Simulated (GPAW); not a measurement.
# AgAu3 (Pm-3m) in GPAW: a series of runs

The runs below take AgAu3 through relaxation of cell and atoms, with PBEsol.

Everything below comes from runs of GPAW 26.7.0. Logs are shortened: lines on timing, memory, paths and dates and some standing lists are left out, and cuts for length are marked. The log counts tension as positive stress, the text compression.

## Step 1: Starting point

The structure is cubic, space group Pm-3m (No. 221). The conventional cell has a = 4.122 Å, b = 4.122 Å, c = 4.122 Å, α = 90.00°, β = 90.00°, γ = 90.00°. Around Au (site symmetry 4/mmm) lie 8 Au at 2.91 Å and 4 Ag at 2.91 Å. Around Ag (site symmetry m-3m) lie 12 Au at 2.91 Å.

The cell comes from a database or a generator and needn't be the stable form of this composition.

## Step 2: Relaxation of cell and atoms, PBEsol

Input file run.py:

```python
from ase import Atoms
from ase.filters import FrechetCellFilter
from ase.io import write
from ase.optimize import BFGS
from gpaw import GPAW, PW, setup_paths

setup_paths.insert(0, '.')

atoms = Atoms(['Au', 'Au', 'Au', 'Ag'],
              cell=[[4.12163154, 0.0, 0.0],
                    [0.0, 4.12163154, 0.0],
                    [0.0, 0.0, 4.12163154]],
              scaled_positions=[[0.0, 0.0, 0.5],
                                [0.0, 0.5, 0.0],
                                [0.5, 0.0, 0.0],
                                [0.5, 0.5, 0.5]],
              pbc=True)

calc = GPAW(mode=PW(600),
            xc='PBEsol',
            kpts={'size': (6, 6, 6), 'gamma': True},
            occupations={'name': 'fermi-dirac', 'width': 0.05},
            nbands=46,
            convergence={'density': 1e-05, 'forces': 0.0001},
            maxiter=150,
            txt='gpaw.txt')
atoms.calc = calc
opt = BFGS(FrechetCellFilter(atoms), trajectory='relax.traj', logfile='-')
done = opt.run(fmax=0.02, steps=60)
calc.write('gs.gpw')
write('result.traj', atoms)
print('Converged:', done)
print('Cell:', atoms.cell.cellpar().round(4))
print('Volume:', round(atoms.get_volume(), 4))
print(atoms.get_scaled_positions().round(5))
```

Potentials or basis: PAW data sets generated in the run's folder for this functional, pw.

On the command line:

```
gpaw-setup -f PBEsol Ag Au
OMP_NUM_THREADS=1 python run.py
```

gpaw.txt:

```text
__  _  _
 | _ |_)|_||  |
 |__||  | ||/\| - 26.7.0

Input parameters:
  mode=PW(ecut=600.0),
  convergence={'density': 1e-05, 'forces': 0.0001},
  kpts=MonkhorstPack(size=(6, 6, 6), gamma=True),
  maxiter=150,
  nbands=46,
  occupations=Occupations(name='fermi-dirac', width=0.05),
  xc=XC(name='PBEsol')

Diagonalizing LCAO Hamiltonian
Converting LCAO to pw mode
    .---------.
   /|         |
  / |         |
 *  |         |
 |  |  Ag     |
 |  .---------.
 AuAu        /
 |/         /
 *----Au---*

Atoms  # Å, Bohr magnetons
|   | symbol |        x |        y |        z |    initial magnetic moments |
|---|--------|----------|----------|----------|-----------------------------|
| 0 |     Au | 0.000000 | 0.000000 | 2.060816 | ( 0.0000,  0.0000,  0.0000) |
| 1 |     Au | 0.000000 | 2.060816 | 0.000000 | ( 0.0000,  0.0000,  0.0000) |
| 2 |     Au | 2.060816 | 0.000000 | 0.000000 | ( 0.0000,  0.0000,  0.0000) |
| 3 |     Ag | 2.060816 | 2.060816 | 2.060816 | ( 0.0000,  0.0000,  0.0000) |

Unit cell  # Å
| periodic |        x |        y |        z |  lengths |    angles |
|----------|----------|----------|----------|----------|-----------|
|      yes | 4.121632 | 0.000000 | 0.000000 | 4.121632 | 90.000000 |
|      yes | 0.000000 | 4.121632 | 0.000000 | 4.121632 | 90.000000 |
|      yes | 0.000000 | 0.000000 | 4.121632 | 4.121632 | 90.000000 |

Number of symmetries: 48
Symmetry operations  # r_c * U_cc + t_c -> r_c
|    | kind |            matrix            |
|----|------|------------------------------|
|  0 |  E   |  1, 0, 0,  0, 1, 0,  0, 0, 1 |
|  1 |  σ   |  1, 0, 0,  0, 1, 0,  0, 0,-1 |
|  2 |  σ   |  1, 0, 0,  0, 0, 1,  0, 1, 0 |
|  3 |  C4  |  1, 0, 0,  0, 0, 1,  0,-1, 0 |
|  4 |  C4  |  1, 0, 0,  0, 0,-1,  0, 1, 0 |
|  5 |  σ   |  1, 0, 0,  0, 0,-1,  0,-1, 0 |
|  6 |  σ   |  1, 0, 0,  0,-1, 0,  0, 0, 1 |
|  7 |  C2  |  1, 0, 0,  0,-1, 0,  0, 0,-1 |
|  8 |  σ   |  0, 1, 0,  1, 0, 0,  0, 0, 1 |
|  9 |  C2  |  0, 1, 0,  1, 0, 0,  0, 0,-1 |
| 10 |  C3  |  0, 1, 0,  0, 0, 1,  1, 0, 0 |
| 11 |  S6  |  0, 1, 0,  0, 0, 1, -1, 0, 0 |
| 12 |  S6  |  0, 1, 0,  0, 0,-1,  1, 0, 0 |
| 13 |  C3  |  0, 1, 0,  0, 0,-1, -1, 0, 0 |
| 14 |  C4  |  0, 1, 0, -1, 0, 0,  0, 0, 1 |
| 15 |  S4  |  0, 1, 0, -1, 0, 0,  0, 0,-1 |
| 16 |  C3  |  0, 0, 1,  1, 0, 0,  0, 1, 0 |
| 17 |  S6  |  0, 0, 1,  1, 0, 0,  0,-1, 0 |
| 18 |  σ   |  0, 0, 1,  0, 1, 0,  1, 0, 0 |
| 19 |  C4  |  0, 0, 1,  0, 1, 0, -1, 0, 0 |
| 20 |  C2  |  0, 0, 1,  0,-1, 0,  1, 0, 0 |
| 21 |  S4  |  0, 0, 1,  0,-1, 0, -1, 0, 0 |
| 22 |  S6  |  0, 0, 1, -1, 0, 0,  0, 1, 0 |
| 23 |  C3  |  0, 0, 1, -1, 0, 0,  0,-1, 0 |
| 24 |  S6  |  0, 0,-1,  1, 0, 0,  0, 1, 0 |
| 25 |  C3  |  0, 0,-1,  1, 0, 0,  0,-1, 0 |
| 26 |  C4  |  0, 0,-1,  0, 1, 0,  1, 0, 0 |
| 27 |  σ   |  0, 0,-1,  0, 1, 0, -1, 0, 0 |
| 28 |  S4  |  0, 0,-1,  0,-1, 0,  1, 0, 0 |
| 29 |  C2  |  0, 0,-1,  0,-1, 0, -1, 0, 0 |
| 30 |  C3  |  0, 0,-1, -1, 0, 0,  0, 1, 0 |
| 31 |  S6  |  0, 0,-1, -1, 0, 0,  0,-1, 0 |
| 32 |  C4  |  0,-1, 0,  1, 0, 0,  0, 0, 1 |
| 33 |  S4  |  0,-1, 0,  1, 0, 0,  0, 0,-1 |
[... 181 lines left out ...]
Fermi level: 8.852
Eigenvalues  # (at kpt = [0.000, 0.000, 0.000])
| band index |      eig [eV] | occ [0-2] |
|------------|---------------|-----------|
|          0 |       -46.263 |     2.000 |
|        ... |               |           |
|         16 |         6.618 |     2.000 |
|         17 |         6.776 |     2.000 |
|         18 |         6.776 |     2.000 |
|         19 |         6.776 |     2.000 |
|         20 |         6.912 |     2.000 |
|         21 |         7.254 |     2.000 |
[... 8 lines left out ...]
|         30 |        19.149 |     0.000 |
|         31 |        19.149 |     0.000 |
|        ... |               |           |
|         45 |        28.339 |     0.000 |

No gap
No difference between direct/indirect transitions

Stress tensor  # eV/Ang^3
|        x |        y |        z |
|----------|----------|----------|
| 0.022158 | 0.000000 | 0.000000 |
| 0.000000 | 0.022158 | 0.000000 |
| 0.000000 | 0.000000 | 0.022158 |

Forces  # eV/Ang
|       x |       y |       z |
|---------|---------|---------|
| 0.00000 | 0.00000 | 0.00000 |  # Au   0
| 0.00000 | 0.00000 | 0.00000 |  # Au   1
| 0.00000 | 0.00000 | 0.00000 |  # Au   2
| 0.00000 | 0.00000 | 0.00000 |  # Ag   3

Interpolating wave functions to new cell

              Ag
       Au
         Au
            Au

Atoms  # Å, Bohr magnetons
|   | symbol |         x |         y |        z |    initial magnetic moments |
|---|--------|-----------|-----------|----------|-----------------------------|
| 0 |     Au |  0.000000 |  0.000000 | 2.057963 | ( 0.0000,  0.0000,  0.0000) |
| 1 |     Au | -0.000000 |  2.057963 | 0.000000 | ( 0.0000,  0.0000,  0.0000) |
| 2 |     Au |  2.057963 | -0.000000 | 0.000000 | ( 0.0000,  0.0000,  0.0000) |
| 3 |     Ag |  2.057963 |  2.057963 | 2.057963 | ( 0.0000,  0.0000,  0.0000) |

Unit cell  # Å
| periodic |         x |         y |        z |  lengths |    angles |
|----------|-----------|-----------|----------|----------|-----------|
|      yes |  4.115926 | -0.000000 | 0.000000 | 4.115926 | 90.000000 |
|      yes | -0.000000 |  4.115926 | 0.000000 | 4.115926 | 90.000000 |
|      yes |  0.000000 |  0.000000 | 4.115926 | 4.115926 | 90.000000 |

Number of symmetries: 48
Symmetry operations  # r_c * U_cc + t_c -> r_c
|    | kind |            matrix            |
|----|------|------------------------------|
|  0 |  E   |  1, 0, 0,  0, 1, 0,  0, 0, 1 |
|  1 |  σ   |  1, 0, 0,  0, 1, 0,  0, 0,-1 |
|  2 |  σ   |  1, 0, 0,  0, 0, 1,  0, 1, 0 |
|  3 |  C4  |  1, 0, 0,  0, 0, 1,  0,-1, 0 |
|  4 |  C4  |  1, 0, 0,  0, 0,-1,  0, 1, 0 |
|  5 |  σ   |  1, 0, 0,  0, 0,-1,  0,-1, 0 |
|  6 |  σ   |  1, 0, 0,  0,-1, 0,  0, 0, 1 |
|  7 |  C2  |  1, 0, 0,  0,-1, 0,  0, 0,-1 |
|  8 |  σ   |  0, 1, 0,  1, 0, 0,  0, 0, 1 |
|  9 |  C2  |  0, 1, 0,  1, 0, 0,  0, 0,-1 |
| 10 |  C3  |  0, 1, 0,  0, 0, 1,  1, 0, 0 |
| 11 |  S6  |  0, 1, 0,  0, 0, 1, -1, 0, 0 |
| 12 |  S6  |  0, 1, 0,  0, 0,-1,  1, 0, 0 |
| 13 |  C3  |  0, 1, 0,  0, 0,-1, -1, 0, 0 |
| 14 |  C4  |  0, 1, 0, -1, 0, 0,  0, 0, 1 |
| 15 |  S4  |  0, 1, 0, -1, 0, 0,  0, 0,-1 |
| 16 |  C3  |  0, 0, 1,  1, 0, 0,  0, 1, 0 |
| 17 |  S6  |  0, 0, 1,  1, 0, 0,  0,-1, 0 |
| 18 |  σ   |  0, 0, 1,  0, 1, 0,  1, 0, 0 |
| 19 |  C4  |  0, 0, 1,  0, 1, 0, -1, 0, 0 |
| 20 |  C2  |  0, 0, 1,  0,-1, 0,  1, 0, 0 |
| 21 |  S4  |  0, 0, 1,  0,-1, 0, -1, 0, 0 |
| 22 |  S6  |  0, 0, 1, -1, 0, 0,  0, 1, 0 |
| 23 |  C3  |  0, 0, 1, -1, 0, 0,  0,-1, 0 |
| 24 |  S6  |  0, 0,-1,  1, 0, 0,  0, 1, 0 |
| 25 |  C3  |  0, 0,-1,  1, 0, 0,  0,-1, 0 |
| 26 |  C4  |  0, 0,-1,  0, 1, 0,  1, 0, 0 |
| 27 |  σ   |  0, 0,-1,  0, 1, 0, -1, 0, 0 |
| 28 |  S4  |  0, 0,-1,  0,-1, 0,  1, 0, 0 |
| 29 |  C2  |  0, 0,-1,  0,-1, 0, -1, 0, 0 |
| 30 |  C3  |  0, 0,-1, -1, 0, 0,  0, 1, 0 |
| 31 |  S6  |  0, 0,-1, -1, 0, 0,  0,-1, 0 |
| 32 |  C4  |  0,-1, 0,  1, 0, 0,  0, 0, 1 |
| 33 |  S4  |  0,-1, 0,  1, 0, 0,  0, 0,-1 |
[... 179 lines left out ...]
Fermi level: 8.921
Eigenvalues  # (at kpt = [0.000, 0.000, 0.000])
| band index |      eig [eV] | occ [0-2] |
|------------|---------------|-----------|
|          0 |       -46.209 |     2.000 |
|        ... |               |           |
|         16 |         6.681 |     2.000 |
|         17 |         6.842 |     2.000 |
|         18 |         6.842 |     2.000 |
|         19 |         6.842 |     2.000 |
|         20 |         6.977 |     2.000 |
|         21 |         7.321 |     2.000 |
[... 8 lines left out ...]
|         30 |        19.233 |     0.000 |
|         31 |        19.233 |     0.000 |
|        ... |               |           |
|         45 |        28.437 |     0.000 |

No gap
No difference between direct/indirect transitions

Stress tensor  # eV/Ang^3
|         x |         y |        z |
|-----------|-----------|----------|
|  0.018514 | -0.000000 | 0.000000 |
| -0.000000 |  0.018514 | 0.000000 |
|  0.000000 |  0.000000 | 0.018514 |

Forces  # eV/Ang
|        x |        y |        z |
|----------|----------|----------|
| -0.00000 | -0.00000 | -0.00000 |  # Au   0
| -0.00000 | -0.00000 |  0.00000 |  # Au   1
| -0.00000 |  0.00000 |  0.00000 |  # Au   2
|  0.00000 |  0.00000 |  0.00000 |  # Ag   3

Interpolating wave functions to new cell

              Ag
       Au
         Au
            Au

Atoms  # Å, Bohr magnetons
|   | symbol |         x |        y |         z |    initial magnetic moments |
|---|--------|-----------|----------|-----------|-----------------------------|
| 0 |     Au | -0.000000 | 0.000000 |  2.043883 | ( 0.0000,  0.0000,  0.0000) |
| 1 |     Au |  0.000000 | 2.043883 |  0.000000 | ( 0.0000,  0.0000,  0.0000) |
| 2 |     Au |  2.043883 | 0.000000 | -0.000000 | ( 0.0000,  0.0000,  0.0000) |
| 3 |     Ag |  2.043883 | 2.043883 |  2.043883 | ( 0.0000,  0.0000,  0.0000) |

Unit cell  # Å
| periodic |         x |         y |         z |  lengths |    angles |
|----------|-----------|-----------|-----------|----------|-----------|
|      yes |  4.087767 |  0.000000 | -0.000000 | 4.087767 | 90.000000 |
|      yes |  0.000000 |  4.087767 |  0.000000 | 4.087767 | 90.000000 |
|      yes | -0.000000 | -0.000000 |  4.087767 | 4.087767 | 90.000000 |

Number of symmetries: 48
Symmetry operations  # r_c * U_cc + t_c -> r_c
|    | kind |            matrix            |
|----|------|------------------------------|
|  0 |  E   |  1, 0, 0,  0, 1, 0,  0, 0, 1 |
|  1 |  σ   |  1, 0, 0,  0, 1, 0,  0, 0,-1 |
|  2 |  σ   |  1, 0, 0,  0, 0, 1,  0, 1, 0 |
|  3 |  C4  |  1, 0, 0,  0, 0, 1,  0,-1, 0 |
|  4 |  C4  |  1, 0, 0,  0, 0,-1,  0, 1, 0 |
|  5 |  σ   |  1, 0, 0,  0, 0,-1,  0,-1, 0 |
|  6 |  σ   |  1, 0, 0,  0,-1, 0,  0, 0, 1 |
|  7 |  C2  |  1, 0, 0,  0,-1, 0,  0, 0,-1 |
|  8 |  σ   |  0, 1, 0,  1, 0, 0,  0, 0, 1 |
|  9 |  C2  |  0, 1, 0,  1, 0, 0,  0, 0,-1 |
| 10 |  C3  |  0, 1, 0,  0, 0, 1,  1, 0, 0 |
| 11 |  S6  |  0, 1, 0,  0, 0, 1, -1, 0, 0 |
| 12 |  S6  |  0, 1, 0,  0, 0,-1,  1, 0, 0 |
| 13 |  C3  |  0, 1, 0,  0, 0,-1, -1, 0, 0 |
| 14 |  C4  |  0, 1, 0, -1, 0, 0,  0, 0, 1 |
| 15 |  S4  |  0, 1, 0, -1, 0, 0,  0, 0,-1 |
| 16 |  C3  |  0, 0, 1,  1, 0, 0,  0, 1, 0 |
| 17 |  S6  |  0, 0, 1,  1, 0, 0,  0,-1, 0 |
| 18 |  σ   |  0, 0, 1,  0, 1, 0,  1, 0, 0 |
| 19 |  C4  |  0, 0, 1,  0, 1, 0, -1, 0, 0 |
| 20 |  C2  |  0, 0, 1,  0,-1, 0,  1, 0, 0 |
| 21 |  S4  |  0, 0, 1,  0,-1, 0, -1, 0, 0 |
| 22 |  S6  |  0, 0, 1, -1, 0, 0,  0, 1, 0 |
| 23 |  C3  |  0, 0, 1, -1, 0, 0,  0,-1, 0 |
| 24 |  S6  |  0, 0,-1,  1, 0, 0,  0, 1, 0 |
| 25 |  C3  |  0, 0,-1,  1, 0, 0,  0,-1, 0 |
| 26 |  C4  |  0, 0,-1,  0, 1, 0,  1, 0, 0 |
| 27 |  σ   |  0, 0,-1,  0, 1, 0, -1, 0, 0 |
| 28 |  S4  |  0, 0,-1,  0,-1, 0,  1, 0, 0 |
| 29 |  C2  |  0, 0,-1,  0,-1, 0, -1, 0, 0 |
| 30 |  C3  |  0, 0,-1, -1, 0, 0,  0, 1, 0 |
| 31 |  S6  |  0, 0,-1, -1, 0, 0,  0,-1, 0 |
| 32 |  C4  |  0,-1, 0,  1, 0, 0,  0, 0, 1 |
| 33 |  S4  |  0,-1, 0,  1, 0, 0,  0, 0,-1 |
[... 180 lines left out ...]
Fermi level: 9.267
Eigenvalues  # (at kpt = [0.000, 0.000, 0.000])
| band index |      eig [eV] | occ [0-2] |
|------------|---------------|-----------|
|          0 |       -45.935 |     2.000 |
|        ... |               |           |
|         16 |         6.998 |     2.000 |
|         17 |         7.170 |     2.000 |
|         18 |         7.170 |     2.000 |
|         19 |         7.170 |     2.000 |
|         20 |         7.300 |     2.000 |
|         21 |         7.656 |     2.000 |
[... 8 lines left out ...]
|         30 |        19.652 |     0.000 |
|         31 |        19.652 |     0.000 |
|        ... |               |           |
|         45 |        28.929 |     0.000 |

No gap
No difference between direct/indirect transitions

Stress tensor  # eV/Ang^3
|         x |         y |         z |
|-----------|-----------|-----------|
| -0.000961 |  0.000000 |  0.000000 |
|  0.000000 | -0.000961 |  0.000000 |
|  0.000000 |  0.000000 | -0.000961 |

Forces  # eV/Ang
|        x |        y |       z |
|----------|----------|---------|
| -0.00000 | -0.00000 | 0.00000 |  # Au   0
|  0.00000 |  0.00000 | 0.00000 |  # Au   1
| -0.00000 |  0.00000 | 0.00000 |  # Au   2
| -0.00000 |  0.00000 | 0.00000 |  # Ag   3

# Writing to gs.gpw (mode='')
```

Run time: 2.1 min. Hardware: 1 thread of Arm Neoverse V1, shared host; peak memory 0.25 GiB.

Results:

| Item | Value |
| --- | --- |
| Free energy | -15.1186 eV |
| Relaxed volume | 17.08 Å³/atom |
| Relaxed cell | a = 4.088 Å, b = 4.088 Å, c = 4.088 Å, α = 90.00°, β = 90.00°, γ = 90.00° |
| Space group after relaxing (to 0.05 Å) | Pm-3m (No. 221) |
| Energy gained by relaxing | 4.6 meV/atom |
| Ionic steps | 3 |
| Pressure after relaxing | 0.2 GPa |
| Band gap on the k mesh | none (metal or under the smearing width) |

Step by step:
| step | energy change (eV) | largest force (eV/Å) | pressure (GPa) | volume (Å³) |
| --- | --- | --- | --- | --- |
| 1 | 0.0000 | 0.0000 | -3.55 | 70.02 |
| 2 | -0.0059 | 0.0000 | -2.97 | 69.73 |
| 3 | -0.0184 | 0.0000 | 0.15 | 68.31 |

Final structure:
```
Au Ag
1.0
     4.08777    0.00000    0.00000
     0.00000    4.08777    0.00000
     0.00000    0.00000    4.08777
Au Ag
3 1
Direct
  0.00000 0.00000 0.50000
  0.00000 0.50000 0.00000
  0.50000 0.00000 0.00000
  0.50000 0.50000 0.50000
```

Caveat: with this Au data set, volumes or pressures lay over 1.5 % or 2 GPa off other programs in two to four cells of ten; the real-space grid changes only in steps as the cell moves. The run has no spin-orbit coupling, so splittings on Au are missing.

## Step 3: Relaxation of cell and atoms, PBEsol, target pressure 2 GPa, at which the enthalpy is minimised

run.py, as its differences from that of step 2:

```diff
@@ -4,2 +4,3 @@
 from ase.optimize import BFGS
+from ase.units import GPa
 from gpaw import GPAW, PW, setup_paths
@@ -27,3 +28,3 @@
 atoms.calc = calc
-opt = BFGS(FrechetCellFilter(atoms), trajectory='relax.traj', logfile='-')
+opt = BFGS(FrechetCellFilter(atoms, scalar_pressure=2 * GPa), trajectory='relax.traj', logfile='-')
 done = opt.run(fmax=0.02, steps=60)
```

Potentials or basis: PAW data sets generated in the run's folder for this functional, pw.

On the command line:

```
gpaw-setup -f PBEsol Ag Au
OMP_NUM_THREADS=1 python run.py
```

Wall time 2.7 min (1 thread of Arm Neoverse V1, shared host); peak memory 0.29 GiB.

Results (log left out):

- Free energy: -15.1135 eV
- Relaxed volume: 16.89 Å³/atom
- Relaxed cell: a = 4.073 Å, b = 4.073 Å, c = 4.073 Å, α = 90.00°, β = 90.00°, γ = 90.00°
- Space group after relaxing (to 0.05 Å): Pm-3m (No. 221)
- Energy change on relaxing (the enthalpy is what falls): -3.3 meV/atom
- Ionic steps: 4
- Pressure after relaxing: 2.0 GPa
- Band gap on the k mesh: none (metal or under the smearing width)

Step by step:
| step | energy change (eV) | largest force (eV/Å) | pressure (GPa) | volume (Å³) |
| --- | --- | --- | --- | --- |
| 1 | 0.0000 | 0.0000 | -3.55 | 70.02 |
| 2 | -0.0087 | 0.0000 | -2.63 | 69.56 |
| 3 | -0.0113 | 0.0000 | 2.37 | 67.41 |
| 4 | -0.0134 | 0.0000 | 1.98 | 67.56 |

Final structure:
```
Au Ag
1.0
     4.07283    0.00000    0.00000
     0.00000    4.07283    0.00000
     0.00000    0.00000    4.07283
Au Ag
3 1
Direct
  0.00000 0.00000 0.50000
  0.00000 0.50000 0.00000
  0.50000 0.00000 0.00000
  0.50000 0.50000 0.50000
```

Levels at points of the mesh, in eV from the Fermi level:
```csv
k point,band 22,band 23,band 24,band 25,band 26,band 27,band 28,band 29
"(0.00, 0.00, 0.00)",-1.62,-1.62,-1.62,1.12,1.12,1.12,5.63,5.63
"(0.50, 0.00, 0.00)",-2.94,-2.60,-2.11,-1.61,4.96,5.96,6.03,6.03
"(0.50, 0.50, 0.00)",-3.17,-3.14,-0.90,-0.21,-0.21,-0.03,8.65,8.84
"(0.50, 0.50, 0.50)",-1.94,-1.94,-1.03,-0.86,-0.86,-0.86,2.86,2.86
```

Caveat: with this Au data set, volumes or pressures lay over 1.5 % or 2 GPa off other programs in two to four cells of ten; the real-space grid changes only in steps as the cell moves.

(Continued in part 2 of 2.)
